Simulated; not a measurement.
# AsPH₃ (doublet): geometry optimisation

Aim: relax a generated start of AsPH₃ (doublet) and see which bonds hold.

Computed with an electronic-structure code, Gaussian basis. Level: UKS PBE0/def2-TZVP.

**1. Where the work starts**

5 atoms, charge 0, spin multiplicity 2.

Atoms are counted from 1 here; the program's logs count them from 0.

Bond lengths: P1–As2 2.261 Å, P1–H3 1.400 Å, As2–H4 1.504 Å, As2–H5 1.498 Å. Angles: As2–P1–H3 92.3°, P1–As2–H4 94.6°, P1–As2–H5 93.5°, H4–As2–H5 89.9°.

The start was built by rule and, where that kept it together, relaxed with GFN2-xTB. Sticks and bond lists go by distance. No spin-orbit coupling is included. 

**2. Relaxation**

Input file in.yaml:

```yaml
crystal:
  periodic: [false, false, false]
  atoms:
    - {symbol: P, position_ang: [-1.409145, -0.102657, -0.747926]}
    - {symbol: As, position_ang: [0.576548, 0.028604, 0.325359]}
    - {symbol: H, position_ang: [-1.900561, 1.034967, -0.095787]}
    - {symbol: H, position_ang: [1.152399, 1.055324, -0.610232]}
    - {symbol: H, position_ang: [1.195237, -1.061816, -0.494778]}
basis:
  gaussian: {orbitals: def2-TZVP}
magnetization: {spin_polarized: true, initial_magnetization: 1}
hamiltonian: {xc: pbe0}
relax: {f_tol: 0.004, max_steps: 80}
```

Launch:

```console
> dft run in.yaml --threads 1 --pin off --events-out ev --progress --plain --max-ram 2176MiB
```

Log:

```text
Functional definition: PBE0
  name "PBE0"
  cite "Adamo & Barone, J. Chem. Phys. 110, 6158 (1999) doi:10.1063/1.478522"
  cite "Perdew, Burke & Ernzerhof, Phys. Rev. Lett. 77, 3865 (1996) doi:10.1103/PhysRevLett.77.3865"
  parent pbe
  parameter a = 0.25
  parameter kappa = 0.804
  parameter beta = 0.06672455060314922
  exchange = (1 - a)*pbe_x(kappa = kappa, mu = beta*pi^2/3) + a*exact_x
  correlation = pbe_c(beta = beta)
837 factors; their error is unknown
mean field evaluation 1: about -70166.4743 eV, gradient 9.9e0 eV
mean field evaluation 2: about -70166.6883 eV, gradient 8.5e0 eV
mean field evaluation 4: about -70166.9786 eV, gradient 6.4e-1 eV
mean field evaluation 8: about -70167.2386 eV, gradient 2.7e-1 eV
mean field evaluation 16: about -70167.2388 eV, gradient 1.2e-4 eV
mean field -70167.23883110 eV, -2578.5984659802 hartree, gradient 4.8e-5 eV, S^2 0.757237; 0 other end points of the search recorded, 0 dependent functions left out
the calculation of the forces begins
reference -70167.23885657 eV, -2578.5984669162 hartree; 26, 25 occupied and 77, 78 virtual orbitals, 837 factors
relax step   1: F+E_penalty+E_count = -70167.23883110 eV  Δ(F+E_penalty+E_count) = +0.000e0 eV  max|allowed force component| = 5.477e-1 eV/Å  Δτ_max = 0.0000 Å  (31 SCF iters, accepted)
these checks for a lower state are left out or cut short: starts, cluster_reference, orbital_swaps, neighbouring_geometries, increment
837 factors; their error is unknown
mean field -70167.27665620 eV, -2578.5998560268 hartree, gradient 1.3e-5 eV, S^2 0.757290; 0 other end points of the search recorded, 0 dependent functions left out
the calculation of the forces begins
reference -70167.27668181 eV, -2578.5998569682 hartree; 26, 25 occupied and 77, 78 virtual orbitals, 837 factors
relax step   2: F+E_penalty+E_count = -70167.27665620 eV  Δ(F+E_penalty+E_count) = -3.783e-2 eV  max|allowed force component| = 2.018e-1 eV/Å  Δτ_max = 0.0703 Å  (36 SCF iters, accepted)
these checks for a lower state are left out or cut short: starts, cluster_reference, orbital_swaps, neighbouring_geometries, increment
837 factors; their error is unknown
mean field evaluation 32: about -70167.2800 eV, gradient 2.7e-5 eV
mean field -70167.28000129 eV, -2578.5999789570 hartree, gradient 2.7e-5 eV, S^2 0.757280; 0 other end points of the search recorded, 0 dependent functions left out
the calculation of the forces begins
reference -70167.28002689 eV, -2578.5999798975 hartree; 26, 25 occupied and 77, 78 virtual orbitals, 837 factors
relax step   3: F+E_penalty+E_count = -70167.28000129 eV  Δ(F+E_penalty+E_count) = -3.345e-3 eV  max|allowed force component| = 1.608e-1 eV/Å  Δτ_max = 0.0685 Å  (35 SCF iters, accepted)
these checks for a lower state are left out or cut short: starts, cluster_reference, orbital_swaps, neighbouring_geometries, increment
837 factors; their error is unknown
mean field -70167.28559771 eV, -2578.6001846213 hartree, gradient 1.5e-5 eV, S^2 0.757252; 0 other end points of the search recorded, 0 dependent functions left out
the calculation of the forces begins
reference -70167.28562332 eV, -2578.6001855626 hartree; 26, 25 occupied and 77, 78 virtual orbitals, 837 factors
relax step   4: F+E_penalty+E_count = -70167.28559771 eV  Δ(F+E_penalty+E_count) = -5.596e-3 eV  max|allowed force component| = 7.259e-2 eV/Å  Δτ_max = 0.0314 Å  (34 SCF iters, accepted)
these checks for a lower state are left out or cut short: starts, cluster_reference, orbital_swaps, neighbouring_geometries, increment
837 factors; their error is unknown
mean field -70167.28742955 eV, -2578.6002519401 hartree, gradient 2.0e-5 eV, S^2 0.757218; 0 other end points of the search recorded, 0 dependent functions left out
the calculation of the forces begins
reference -70167.28745512 eV, -2578.6002528798 hartree; 26, 25 occupied and 77, 78 virtual orbitals, 837 factors
relax step   5: F+E_penalty+E_count = -70167.28742955 eV  Δ(F+E_penalty+E_count) = -1.832e-3 eV  max|allowed force component| = 3.810e-2 eV/Å  Δτ_max = 0.0269 Å  (36 SCF iters, accepted)
these checks for a lower state are left out or cut short: starts, cluster_reference, orbital_swaps, neighbouring_geometries, increment
837 factors; their error is unknown
mean field -70167.28902449 eV, -2578.6003105532 hartree, gradient 9.2e-6 eV, S^2 0.757179; 0 other end points of the search recorded, 0 dependent functions left out
the calculation of the forces begins
reference -70167.28905000 eV, -2578.6003114907 hartree; 26, 25 occupied and 77, 78 virtual orbitals, 837 factors
relax step   6: F+E_penalty+E_count = -70167.28902449 eV  Δ(F+E_penalty+E_count) = -1.595e-3 eV  max|allowed force component| = 2.940e-2 eV/Å  Δτ_max = 0.0439 Å  (37 SCF iters, accepted)
these checks for a lower state are left out or cut short: starts, cluster_reference, orbital_swaps, neighbouring_geometries, increment
837 factors; their error is unknown
mean field -70167.28913734 eV, -2578.6003147003 hartree, gradient 1.8e-5 eV, S^2 0.757164; 0 other end points of the search recorded, 0 dependent functions left out
the calculation of the forces begins
reference -70167.28916282 eV, -2578.6003156369 hartree; 26, 25 occupied and 77, 78 virtual orbitals, 837 factors
relax step   7: F+E_penalty+E_count = -70167.28913734 eV  Δ(F+E_penalty+E_count) = -1.128e-4 eV  max|allowed force component| = 1.787e-2 eV/Å  Δτ_max = 0.0126 Å  (38 SCF iters, accepted)
these checks for a lower state are left out or cut short: starts, cluster_reference, orbital_swaps, neighbouring_geometries, increment
837 factors; their error is unknown
mean field evaluation 64: about -70167.2892 eV, gradient 7.4e-5 eV
mean field -70167.28920812 eV, -2578.6003173016 hartree, gradient 1.3e-5 eV, S^2 0.757166; 0 other end points of the search recorded, 0 dependent functions left out
the calculation of the forces begins
reference -70167.28923360 eV, -2578.6003182380 hartree; 26, 25 occupied and 77, 78 virtual orbitals, 837 factors
relax step   8: F+E_penalty+E_count = -70167.28920812 eV  Δ(F+E_penalty+E_count) = -7.078e-5 eV  max|allowed force component| = 4.288e-3 eV/Å  Δτ_max = 0.0045 Å  (36 SCF iters, accepted)
these checks for a lower state are left out or cut short: starts, cluster_reference, orbital_swaps, neighbouring_geometries, increment
837 factors; their error is unknown
mean field -70167.28920953 eV, -2578.6003173533 hartree, gradient 1.4e-5 eV, S^2 0.757165; 0 other end points of the search recorded, 0 dependent functions left out
the calculation of the forces begins
reference -70167.28923501 eV, -2578.6003182897 hartree; 26, 25 occupied and 77, 78 virtual orbitals, 837 factors
relax step   9: F+E_penalty+E_count = -70167.28920953 eV  Δ(F+E_penalty+E_count) = -1.407e-6 eV  max|allowed force component| = 1.058e-3 eV/Å  Δτ_max = 0.0006 Å  (37 SCF iters, accepted)
837 factors; their error is unknown
mean field evaluation 96: about -70167.2892 eV, gradient 2.8e-4 eV
mean field -70167.28920953 eV, -2578.6003173533 hartree, gradient 1.3e-5 eV, S^2 0.757165; 1 other end points of the search recorded, 0 dependent functions left out
the calculation of the forces begins
reference -70167.28923501 eV, -2578.6003182897 hartree; 26, 25 occupied and 77, 78 virtual orbitals, 837 factors
Total energy: -70167.28923501 eV, -2578.6003182897 hartree
Atom 0 at    -1.481380    -0.187079    -0.647172 Å, force     0.000394     0.000199     0.000172 eV/Å
Atom 1 at     0.599069    -0.019486     0.327598 Å, force     0.000365     0.000027    -0.001059 eV/Å
Atom 2 at    -1.836007     1.121773    -0.208355 Å, force     0.000103    -0.000275    -0.000057 eV/Å
Atom 3 at     1.101941     1.125840    -0.542301 Å, force    -0.000301    -0.000132     0.000456 eV/Å
Atom 4 at     1.230856    -1.086626    -0.553134 Å, force    -0.000561     0.000182     0.000487 eV/Å
Dipole moment:     0.108045     0.106117    -0.007649 e Å
```

It took 27 s on 1 thread of Intel Xeon 6975P-C, shared host; peak memory 0.25 GiB.

Along the way:

```
step  energy from step 1 (eV)  largest force component (eV/Å)
   1                   0.0000                          0.5477
   2                  -0.0378                          0.2018
   3                  -0.0412                          0.1608
   4                  -0.0468                          0.0726
   5                  -0.0486                          0.0381
   6                  -0.0502                          0.0294
   7                  -0.0503                          0.0179
   8                  -0.0504                          0.0043
   9                  -0.0504                          0.0011
```

Close pairs (by a distance rule), those that changed most:

```
  bond  before (Å)  after (Å)  change (Å)
P1–As2       2.261      2.304      +0.043
 P1–H3       1.400      1.425      +0.025
As2–H5       1.498      1.521      +0.023
As2–H4       1.504      1.524      +0.020
```

Mulliken charges at the end point, from the report:

```
atom  value (e)
  P1      -0.15
 As2      -0.10
  H3       0.09
  H4       0.08
  H5       0.08
```

At the end: Bond lengths: P1–As2 2.304 Å, P1–H3 1.425 Å, As2–H4 1.524 Å, As2–H5 1.521 Å. Angles: As2–P1–H3 91.6°, P1–As2–H4 96.4°, P1–As2–H5 94.5°, H4–As2–H5 93.4°.

**3. Outcome**

| quantity | value |
| --- | --- |
| steps | 9 |
| energy gained | 0.050 eV |
| shift from the start (rms) | 0.116 Å |
| total energy | -70167.2892 eV |
| dipole moment | 0.73 D |
| ⟨S²⟩ | 0.757 |

The bonds of the start are those of the end. P1–As2 went from 2.261 to 2.304 Å. No vibrations were run, so this is a stationary point, not a proven minimum, and this spin need not be the ground state's.
